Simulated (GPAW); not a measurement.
Runs of GPAW 26.7.0 on TiCrB4. The structure is hexagonal, space group P6/mmm (No. 191). Conventional cell: a = 3.016 Å, b = 3.016 Å, c = 6.132 Å, α = 90.00°, β = 90.00°, γ = 120.00°. Cr (site symmetry 6/mmm) is surrounded by 12 B at 2.28 Å. Ti (site symmetry 6/mmm) has 12 B at 2.36 Å as nearest neighbours. B (site symmetry 3m) has 3 B at 1.74 Å as nearest neighbours. The cell comes from a database or a generator and needn't be the stable form of this composition.

```tsv
task	level	potentials or basis	k mesh	band path	band points	pressure (GPa)	moment (μB)	largest force (eV/Å)
single point	PBEsol	PAW data sets generated in the run's folder for this functional, pw	10 × 10 × 5	-	-	(a)	1.39	(b)
band structure	r2SCAN	GPAW PAW data sets (gpaw-data 1.2.1), pw	7 × 7 × 3	GMKGALHA,LM,KH	60	3.6	1.90	0.04
band structure	PBEsol	PAW data sets generated in the run's folder for this functional, pw	7 × 7 × 3	GMKGALHA,LM,KH	60	-3.5	1.44	0.03
band structure	LDA	the program's PAW data sets (release 1.2.1) made for this functional, pw	7 × 7 × 3	GMKGALHA,LM,KH	60	-12.9	(c)	0.04
```

Alike in all rows: spin collinear, ferromagnetic start; cell as given; cutoff (eV) 800; smearing fermi-dirac 0.05 eV.

Problem. Fill in the values left out.

Solution. (a) -3.8; (b) 0.02; (c) 0.81.

Caveats: a cell with one magnetic atom can't hold antiferromagnetic order, which such compounds often take; the PAW data sets were made with another functional, which shifts forces and pressure a little (some runs).

Not every run made on this cell is shown here.

Wall time of the runs with 6 atoms in the input: PBEsol single point, 2.5 min; PBEsol band structure, 2.8 min; LDA band structure, 3.3 min; r2SCAN band structure, 8.6 min. They ran on one thread of Arm Neoverse V1 or Arm Neoverse V2. Each time covers all that its run computed. The hosts were shared with other jobs.
